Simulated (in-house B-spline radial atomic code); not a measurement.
# Bk¹⁰⁺: excited configurations, part 2 of 2

Wanted: excitation energies of Bk¹⁰⁺ as differences of total energies (ΔSCF).

Calculated with an in-house B-spline radial atomic code; Dirac-Coulomb Hartree-Fock. Wanted: excitation energies of Bk¹⁰⁺ as differences of total energies (ΔSCF). Earlier steps stand in the parts before.

### 5 Run with [Xe] 4f14 5d10 5f5 6s2 6p1 8p1

The run's settings:

```ini
Z = 97
electrons = 87.0
configuration = [Xe] 4f14 5d10 5f5 6s2 6p1 8p1
hamiltonian = dirac
method = hf
spin_polarised = False
nucleus = fermi
rms_radius = 5.815319278795736
mass_number = 247
atomic_mass = 247.070305889
speed_of_light = 137.035999084
```

Main fields:

```text
{
  "status": "converged",
  "scf [iteration, energy, orbital gradient]": [
    [1, -32121.9777537, 2.18],
    [2, -32148.596616, 0.602],
    [3, -32153.7189812, 0.186],
    [4, -32154.1118418, 0.0675],
    [5, -32154.1532448, 0.0213],
    [6, -32154.15906, 0.00567],
    [7, -32154.1595163, 0.00222],
    [8, -32154.1595185, 0.00255],
    [9, -32154.1595111, 0.00477],
    [10, -32154.1595227, 0.00013],
    [11, -32154.1595227, 3.95e-05],
    [12, -32154.1595227, 5.11e-06],
    [13, -32154.1595227, 3.21e-06],
    [14, -32154.1595227, 2.95e-07]
  ],
  "energy [hartree]": {"total": -32154.1595227, "kinetic": 40521.6759909, "nuclear": -83529.0731927, "coulomb": 11358.4636207, "exact_exchange": -505.225941683},
  "breit [hartree]": {"gaunt": 51.05016, "retardation": -5.347542, "frequency_dependence": -1.300324},
  "qed [hartree]": {"self_energy": 42.82601, "uehling": -11.62394, "wichmann_kroll": 0.6552838},
  "recoil [hartree]": 0.03950342,
  "total_with_corrections [hartree]": -32077.8603635,
  "orbitals [hartree, bohr; first row names the columns]": [
    ["name", "occ", "eps", "<r>"],
    ["1s1/2", 2.0, -4877.6461, 0.012602],
    ["2s1/2", 2.0, -942.20444, 0.052007],
    ["2p1/2", 2.0, -909.54231, 0.04183],
    ["2p3/2", 4.0, -725.74068, 0.052728],
    ["3s1/2", 2.0, -249.84186, 0.13564],
    ["3p1/2", 2.0, -234.94455, 0.12713],
    ["3p3/2", 4.0, -191.60316, 0.14658],
    ["3d3/2", 4.0, -168.45946, 0.12618],
    ["3d5/2", 6.0, -160.00529, 0.13184],
    ["4s1/2", 2.0, -71.965667, 0.29335],
    ["4p1/2", 2.0, -65.086986, 0.29098],
    ["4p3/2", 4.0, -53.340979, 0.3274],
    ["4d3/2", 4.0, -42.473509, 0.32219],
    ["4d5/2", 6.0, -40.341873, 0.33297],
    ["5s1/2", 2.0, -21.648796, 0.6034],
    ["5p1/2", 2.0, -18.764426, 0.62399],
    ["5p3/2", 4.0, -15.795619, 0.69711],
    ["4f5/2", 6.0, -26.003552, 0.31803],
    ["4f7/2", 8.0, -25.431602, 0.32322],
    ["5d3/2", 4.0, -11.43104, 0.75765],
    ["5d5/2", 6.0, -10.970899, 0.78249],
    ["5f5/2", 2.1429, -6.2494346, 0.96299],
    ["5f7/2", 2.8571, -6.1817602, 0.97689],
    ["6s1/2", 2.0, -7.6845099, 1.2121],
    ["6p1/2", 0.33333, -6.7223759, 1.2888],
    ["6p3/2", 0.66667, -5.9982907, 1.4257],
    ["8p1/2", 0.33333, -2.289322, 3.6839],
    ["8p3/2", 0.66667, -2.1686618, 3.9036]
  ],
  "sum_r [bohr^k]": {"-1": 861.3494, "1": 38.54829, "2": 41.84331},
  "energy_minus_base [hartree]": 3.85112014,
  "energy_minus_base_with_corrections [hartree]": 3.8448048
}
```

It took 1.7 s on 1 thread, shared host.

### 6 Configuration [Xe] 4f14 5d10 5f4 6s2 6p2 10d1

The settings differ from step 5 so:

```diff
@@ -2,3 +2,3 @@
 electrons = 87.0
-configuration = [Xe] 4f14 5d10 5f5 6s2 6p1 8p1
+configuration = [Xe] 4f14 5d10 5f4 6s2 6p2 10d1
 hamiltonian = dirac
```

Main fields:

```text
{
  "status": "converged",
  "scf [iteration, energy, orbital gradient]": [
    [1, -32122.0249772, 2.18],
    [2, -32148.1239487, 0.602],
    [3, -32152.7791975, 0.18],
    [4, -32153.1544681, 0.0656],
    [5, -32153.1947931, 0.0209],
    [6, -32153.1994365, 0.0055],
    [7, -32153.1998388, 0.000312],
    [8, -32153.1998393, 3.94e-05],
    [9, -32153.1998393, 9.32e-07]
  ],
  "energy [hartree]": {"total": -32153.1998393, "kinetic": 40522.1231622, "nuclear": -83498.9046037, "coulomb": 11328.4129841, "exact_exchange": -504.831381884},
  "breit [hartree]": {"gaunt": 51.06207, "retardation": -5.349245, "frequency_dependence": -1.300891},
  "qed [hartree]": {"self_energy": 42.82847, "uehling": -11.62429, "wichmann_kroll": 0.6553069},
  "recoil [hartree]": 0.03950644,
  "total_with_corrections [hartree]": -32076.8889134,
  "orbitals [hartree, bohr; first row names the columns]": [
    ["name", "occ", "eps", "<r>"],
    ["1s1/2", 2.0, -4877.9673, 0.012602],
    ["2s1/2", 2.0, -942.55511, 0.052008],
    ["2p1/2", 2.0, -909.88748, 0.041831],
    ["2p3/2", 4.0, -726.09259, 0.052729],
    ["3s1/2", 2.0, -250.21844, 0.13564],
    ["3p1/2", 2.0, -235.31997, 0.12713],
    ["3p3/2", 4.0, -191.97963, 0.14658],
    ["3d3/2", 4.0, -168.83198, 0.12618],
    ["3d5/2", 6.0, -160.37878, 0.13184],
    ["4s1/2", 2.0, -72.336234, 0.29332],
    ["4p1/2", 2.0, -65.457882, 0.29094],
    ["4p3/2", 4.0, -53.709071, 0.32735],
    ["4d3/2", 4.0, -42.839546, 0.32214],
    ["4d5/2", 6.0, -40.707356, 0.33292],
    ["5s1/2", 2.0, -21.998932, 0.60249],
    ["5p1/2", 2.0, -19.108425, 0.62277],
    ["5p3/2", 4.0, -16.125344, 0.69536],
    ["4f5/2", 6.0, -26.367293, 0.31796],
    ["4f7/2", 8.0, -25.795061, 0.32315],
    ["5d3/2", 4.0, -11.735014, 0.75495],
    ["5d5/2", 6.0, -11.269777, 0.77929],
    ["5f5/2", 1.7143, -6.5381535, 0.95196],
    ["5f7/2", 2.2857, -6.4673018, 0.96539],
    ["6s1/2", 2.0, -7.972199, 1.2056],
    ["6p1/2", 0.66667, -7.0175656, 1.2811],
    ["6p3/2", 1.3333, -6.2757325, 1.4143],
    ["10d3/2", 0.4, -0.99086102, 8.1077],
    ["10d5/2", 0.6, -0.98154285, 8.1868]
  ],
  "sum_r [bohr^k]": {"-1": 861.0384, "1": 43.16046, "2": 100.4707},
  "energy_minus_base [hartree]": 4.81080358,
  "energy_minus_base_with_corrections [hartree]": 4.8162549
}
```

Wall time 1.4 s (1 thread, shared host).

### 7 Configuration [Xe] 4f13 5d10 5f5 6s2 6p2 10d1

The settings differ from step 6 so:

```diff
@@ -2,3 +2,3 @@
 electrons = 87.0
-configuration = [Xe] 4f14 5d10 5f4 6s2 6p2 10d1
+configuration = [Xe] 4f13 5d10 5f5 6s2 6p2 10d1
 hamiltonian = dirac
```

Main fields:

```text
{
  "status": "converged",
  "scf [iteration, energy, orbital gradient]": [
    [1, -32095.9941037, 2.18],
    [2, -32126.6678451, 0.722],
    [3, -32133.6221931, 0.205],
    [4, -32134.1496745, 0.0746],
    [5, -32134.198218, 0.025],
    [6, -32134.2052806, 0.00633],
    [7, -32134.2058492, 0.000349],
    [8, -32134.2058498, 4.59e-05],
    [9, -32134.2058498, 1.17e-06],
    [10, -32134.2058498, 1.95e-07]
  ],
  "energy [hartree]": {"total": -32134.2058498, "kinetic": 40506.2621022, "nuclear": -83399.6800508, "coulomb": 11260.5804383, "exact_exchange": -501.368339485},
  "breit [hartree]": {"gaunt": 51.0642, "retardation": -5.350978, "frequency_dependence": -1.301781},
  "qed [hartree]": {"self_energy": 42.83599, "uehling": -11.62575, "wichmann_kroll": 0.6553887},
  "recoil [hartree]": 0.03951943,
  "total_with_corrections [hartree]": -32057.8892558,
  "orbitals [hartree, bohr; first row names the columns]": [
    ["name", "occ", "eps", "<r>"],
    ["1s1/2", 2.0, -4879.0167, 0.012602],
    ["2s1/2", 2.0, -943.67244, 0.052009],
    ["2p1/2", 2.0, -910.98869, 0.041833],
    ["2p3/2", 4.0, -727.21208, 0.052732],
    ["3s1/2", 2.0, -251.39694, 0.13563],
    ["3p1/2", 2.0, -236.49372, 0.12712],
    ["3p3/2", 4.0, -193.14571, 0.14654],
    ["3d3/2", 4.0, -169.99455, 0.12615],
    ["3d5/2", 6.0, -161.54207, 0.1318],
    ["4s1/2", 2.0, -73.256646, 0.29262],
    ["4p1/2", 2.0, -66.372623, 0.29015],
    ["4p3/2", 4.0, -54.539371, 0.32621],
    ["4d3/2", 4.0, -43.658432, 0.32065],
    ["4d5/2", 6.0, -41.504192, 0.33128],
    ["5s1/2", 2.0, -22.378325, 0.59792],
    ["5p1/2", 2.0, -19.469759, 0.61736],
    ["5p3/2", 4.0, -16.416077, 0.68889],
    ["4f5/2", 5.5714, -27.273885, 0.31504],
    ["4f7/2", 7.4286, -26.692887, 0.32008],
    ["5d3/2", 4.0, -11.993525, 0.74564],
    ["5d5/2", 6.0, -11.512536, 0.76957],
    ["5f5/2", 2.1429, -6.685968, 0.9318],
    ["5f7/2", 2.8571, -6.6097581, 0.94517],
    ["6s1/2", 2.0, -8.0497101, 1.1959],
    ["6p1/2", 0.66667, -7.0864282, 1.27],
    ["6p3/2", 1.3333, -6.3309622, 1.403],
    ["10d3/2", 0.4, -0.99435728, 8.0787],
    ["10d5/2", 0.6, -0.98499524, 8.1576]
  ],
  "sum_r [bohr^k]": {"-1": 860.0155, "1": 43.42283, "2": 100.259},
  "energy_minus_base [hartree]": 23.8047931,
  "energy_minus_base_with_corrections [hartree]": 23.8159125
}
```

Wall time 1.5 s (1 thread, shared host).

### 8 All configurations in order

The summary covers parts 1 to 2.

| net move | configuration | energy above the reference (eV) | with Breit, QED, recoil (eV) | largest <r> (bohr) |
| --- | --- | --- | --- | --- |
| 5f → 6p | [Xe] 4f14 5d10 5f4 6s2 6p3 | -7.407 | -7.054 | 1.43 |
| 5f → 6f | [Xe] 4f14 5d10 5f4 6s2 6p2 6f1 | 75.489 | 75.607 | 2.27 |
| 6p → 8p | [Xe] 4f14 5d10 5f5 6s2 6p1 8p1 | 104.79 | 104.62 | 3.90 |
| 5f → 10d | [Xe] 4f14 5d10 5f4 6s2 6p2 10d1 | 130.91 | 131.06 | 8.19 |
| 4f → 8g | [Xe] 4f13 5d10 5f5 6s2 6p2 8g1 | 646.37 | 646.66 | 6.91 |
| 4f → 10d | [Xe] 4f13 5d10 5f5 6s2 6p2 10d1 | 647.76 | 648.06 | 8.16 |

Quantum defects of the promoted electron, δ = n − ζ/√(−2ε) with ζ = 11 and ε its orbital energy in hartree:

| promotion | δ |
| --- | --- |
| 6p → 8p | 2.767 |
| 5f → 10d | 2.164 |
| 4f → 8g | 0.372 |
| 4f → 10d | 2.178 |

**Reading.** At the bottom stands 5f → 6p (-7.407 eV), at the top 4f → 10d (647.76 eV). 5f → 6p lies below the reference, so at this level the reference is not the lowest of these configurations. 2 of them lie more than 2 % above the ionisation threshold that Koopmans' theorem gives (157.11 eV), where such states can decay by emitting an electron. Of those tabulated, the defect is largest for 8p (2.77) and least for 8g (0.37): low angular momentum penetrates the core, high angular momentum stays outside it. Two partly filled shells share a symmetry and can mix in the average, which may lower the energy, for: 5f → 6f; 6p → 8p; 4f → 8g; 4f → 10d. These are averages over configurations, without correlation, not spectroscopic levels.
